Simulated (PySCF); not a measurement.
# CAM-B3LYP/aug-pc-1 run of SiH4SO3 (SMILES O[Si](O)(O)S)

What is the vertical singlet–triplet gap of SiH4SO3 at CAM-B3LYP/aug-pc-1? 

The results are computed with PySCF 2.14.0.

### Step 1. The molecule

The species is SiH4SO3 (9 atoms), meant as a singlet with charge 0. As SMILES, `O[Si](O)(O)S`. The coordinates come from a PBE0-D4/def2-TZVP relaxation. This is one conformer, not always the lowest.

Bond lengths: O1–Si2 1.629 Å, Si2–O3 1.630 Å, Si2–O4 1.634 Å, Si2–S5 2.124 Å, O1–H6 0.960 Å, O3–H7 0.958 Å, O4–H8 0.959 Å, S5–H9 1.343 Å. Angles: O1–Si2–O3 106.0°, O1–Si2–O4 115.7°, O1–Si2–S5 107.1°, O3–Si2–O4 106.4°, O3–Si2–S5 115.9°, O4–Si2–S5 106.1°, Si2–O1–H6 116.0°, Si2–O3–H7 117.4°, Si2–O4–H8 117.3°, Si2–S5–H9 93.7°.

### Step 2. The energy at CAM-B3LYP/aug-pc-1

The input, mol.xyz:

```xyz
9
H4O3SSi
O     -1.134900     1.001300    -0.500000
Si    -0.027400    -0.095500    -0.026200
O      0.925800    -0.360400    -1.322200
O     -0.619400    -1.552500     0.417400
S      0.939000     0.696200     1.691100
H     -1.375400     0.981600    -1.428900
H      1.559500    -1.077100    -1.264900
H     -1.151300    -1.586800     1.214200
H      0.972600     1.946800     1.202400
```

The input, input.py:

```python
# O[Si](O)(O)S
from pyscf import gto, dft

molecule = gto.Mole()
molecule.atom = 'mol.xyz'
molecule.verbose = 3
molecule.basis = 'aug-pc-1'
molecule.max_memory = 1860
molecule.build()

mf = dft.RKS(molecule)
mf.xc = 'cam-b3lyp'
mf.grids.level = 4
mf.conv_tol = 1e-10
mf.kernel()
if not mf.converged:
    mf = mf.newton().run(mf.mo_coeff, mf.mo_occ)

e_final = mf.e_tot
print('Final energy', e_final)
```

Run with:

```bash
$ OMP_NUM_THREADS=1 python input.py
```

The log of the run:

```text
converged SCF energy = -915.881888727945
Final energy -915.8818887279451
```

It took 96 s on 1 thread of Arm Neoverse V1, shared host; peak memory 1.2 GiB.

### Step 3. The triplet, same level

The input, job.py:

```python
from pyscf import gto, dft

molecule = gto.M(
    atom=[
    ('O', (-1.134900, 1.001300, -0.500000)),
    ('Si', (-0.027400, -0.095500, -0.026200)),
    ('O', (0.925800, -0.360400, -1.322200)),
    ('O', (-0.619400, -1.552500, 0.417400)),
    ('S', (0.939000, 0.696200, 1.691100)),
    ('H', (-1.375400, 0.981600, -1.428900)),
    ('H', (1.559500, -1.077100, -1.264900)),
    ('H', (-1.151300, -1.586800, 1.214200)),
    ('H', (0.972600, 1.946800, 1.202400)),
],
    max_memory=1860,
    basis='aug-pc-1',
    spin=2,
    verbose=4,
)

myscf = dft.UKS(molecule)
myscf.xc = 'cam-b3lyp'
myscf.grids.level = 4
myscf.conv_tol = 1e-10
myscf.kernel()
if not myscf.converged:
    myscf = myscf.newton().run(myscf.mo_coeff, myscf.mo_occ)

e_tot = myscf.e_tot
print('Final energy', e_tot)
```

Run with:

```bash
$ OMP_NUM_THREADS=1 python job.py
```

The log of the run:

```text
PySCF version 2.14.0

[INPUT] num. atoms = 9
[INPUT] num. electrons = 58
[INPUT] charge = 0
[INPUT] spin (= nelec alpha-beta = 2S) = 2
[INPUT] symmetry False subgroup None
[INPUT] Mole.unit = angstrom
[INPUT] Symbol           X                Y                Z      unit          X                Y                Z       unit  Magmom
[INPUT]  1 O     -1.134900000000   1.001300000000  -0.500000000000 AA   -2.144650178769   1.892182768527  -0.944863062283 Bohr   0.0
[INPUT]  2 Si    -0.027400000000  -0.095500000000  -0.026200000000 AA   -0.051778495813  -0.180468844896  -0.049510824464 Bohr   0.0
[INPUT]  3 O      0.925800000000  -0.360400000000  -1.322200000000 AA    1.749508446122  -0.681057295293  -2.498595881900 Bohr   0.0
[INPUT]  4 O     -0.619400000000  -1.552500000000   0.417400000000 AA   -1.170496361556  -2.933799808387   0.788771684393 Bohr   0.0
[INPUT]  5 S      0.939000000000   0.696200000000   1.691100000000 AA    1.774452830967   1.315627327922   3.195715849252 Bohr   0.0
[INPUT]  6 H     -1.375400000000   0.981600000000  -1.428900000000 AA   -2.599129311727   1.854955163873  -2.700229659391 Bohr   0.0
[INPUT]  7 H      1.559500000000  -1.077100000000  -1.264900000000 AA    2.947027891259  -2.035424008769  -2.390314574962 Bohr   0.0
[INPUT]  8 H     -1.151300000000  -1.586800000000   1.214200000000 AA   -2.175641687212  -2.998617414460   2.294505460447 Bohr   0.0
[INPUT]  9 H      0.972600000000   1.946800000000   1.202400000000 AA    1.837947628752   3.678918819303   2.272206692177 Bohr   0.0

nuclear repulsion = 321.527113799932
number of shells = 23
number of NR pGTOs = 241
number of NR cGTOs = 159
basis = aug-pc-1
ecp = {}

******** <class 'pyscf.dft.uks.UKS'> ********
method = UKS
initial guess = minao
damping factor = 0
level_shift factor = 0
DIIS = <class 'pyscf.scf.diis.CDIIS'>
diis_start_cycle = 1
diis_space = 8
diis_damp = 0
SCF conv_tol = 1e-10
SCF conv_tol_grad = None
SCF max_cycles = 50
direct_scf = True
direct_scf_tol = 1e-13
number electrons alpha = 30  beta = 28
XC library pyscf.dft.libxc version 7.0.0
    S. Lehtola, C. Steigemann, M. J.T. Oliveira, and M. A.L. Marques.,  SoftwareX 7, 1–5 (2018)
XC functionals = cam-b3lyp
    T. Yanai, D. P. Tew, and N. C. Handy.,  Chem. Phys. Lett. 393, 51 (2004)
radial grids:
    Treutler-Ahlrichs [JCP 102, 346 (1995); DOI:10.1063/1.469408] (M4) radial grids

becke partition: Becke, JCP 88, 2547 (1988); DOI:10.1063/1.454033
pruning grids: <function nwchem_prune>
grids dens level: 4
symmetrized grids: False
atomic radii adjust function: <function treutler_atomic_radii_adjust>
small_rho_cutoff = 0
Set gradient conv threshold to 1e-05
tot grids = 205224
init E= -916.395083560361
[... the frontier-level lines of each cycle are left out ...]


cycle= 1 E= -915.379409649727  delta_E= 1.02  |g|= 0.788  |ddm|= 2.98


cycle= 2 E= -914.606645430311  delta_E= 0.773  |g|= 1.46  |ddm|= 3.13


cycle= 3 E= -915.625665557757  delta_E= -1.02  |g|= 0.185  |ddm|= 2.31


cycle= 4 E= -915.654474466684  delta_E= -0.0288  |g|= 0.0629  |ddm|= 0.717


cycle= 5 E= -915.658880918261  delta_E= -0.00441  |g|= 0.0326  |ddm|= 0.345


cycle= 6 E= -915.660578479984  delta_E= -0.0017  |g|= 0.0174  |ddm|= 0.176


cycle= 7 E= -915.662474912595  delta_E= -0.0019  |g|= 0.0129  |ddm|= 0.288


cycle= 8 E= -915.664318963655  delta_E= -0.00184  |g|= 0.00773  |ddm|= 0.41


cycle= 9 E= -915.66503191935  delta_E= -0.000713  |g|= 0.00503  |ddm|= 0.274


cycle= 10 E= -915.665420319495  delta_E= -0.000388  |g|= 0.00351  |ddm|= 0.257


cycle= 11 E= -915.665535322832  delta_E= -0.000115  |g|= 0.00197  |ddm|= 0.145


cycle= 12 E= -915.665573549281  delta_E= -3.82e-05  |g|= 0.00107  |ddm|= 0.104


cycle= 13 E= -915.665577978028  delta_E= -4.43e-06  |g|= 0.000794  |ddm|= 0.0197


cycle= 14 E= -915.665582013289  delta_E= -4.04e-06  |g|= 0.000388  |ddm|= 0.0313


cycle= 15 E= -915.665582609383  delta_E= -5.96e-07  |g|= 0.000273  |ddm|= 0.0101


cycle= 16 E= -915.665582775371  delta_E= -1.66e-07  |g|= 0.000125  |ddm|= 0.00415


cycle= 17 E= -915.665582826535  delta_E= -5.12e-08  |g|= 5.25e-05  |ddm|= 0.00242


cycle= 18 E= -915.665582840346  delta_E= -1.38e-08  |g|= 2.18e-05  |ddm|= 0.00117


cycle= 19 E= -915.66558284302  delta_E= -2.67e-09  |g|= 1.28e-05  |ddm|= 0.00048


cycle= 20 E= -915.665582843649  delta_E= -6.29e-10  |g|= 9.41e-06  |ddm|= 0.000177


cycle= 21 E= -915.665582844126  delta_E= -4.76e-10  |g|= 5.52e-06  |ddm|= 0.000193


cycle= 22 E= -915.665582844345  delta_E= -2.19e-10  |g|= 3.15e-06  |ddm|= 0.000142


cycle= 23 E= -915.665582844397  delta_E= -5.28e-11  |g|= 2.3e-06  |ddm|= 6.11e-05


Extra cycle  E= -915.665582844411  delta_E= -1.34e-11  |g|= 2.51e-06  |ddm|= 2.13e-05
converged SCF energy = -915.665582844411  <S^2> = 2.0048962  2S+1 = 3.0032624
Final energy -915.6655828444109
```

Wall time 4.1 min (1 thread of Arm Neoverse V1, shared host); peak memory 1.2 GiB.

### Step 4. Summary of results

At CAM-B3LYP/aug-pc-1:

| quantity | value |
| --- | --- |
| singlet: total energy | -915.88189 Eh |
| singlet: dipole moment | 0.74 D |
| singlet: HOMO energy | -8.96 eV |
| singlet: LUMO energy | -0.10 eV |
| singlet: HOMO–LUMO gap | 8.86 eV |
| triplet: total energy | -915.66558 Eh |
| triplet: dipole moment | 1.97 D |
| triplet: HOMO energy (highest over α and β) | -3.36 eV |
| triplet: ⟨S²⟩ | 2.005 |
| vertical energy of the triplet above the singlet | 5.886 eV |

At this shape the triplet lies 5.89 eV (568 kJ/mol) above the singlet. Mulliken charges (singlet) run from -0.99 on S5 to +2.50 on Si2; in a basis this large or diffuse they mean little. Mulliken charges (triplet) run from -0.81 on O1 to +2.61 on Si2; in a basis this large or diffuse they mean little.
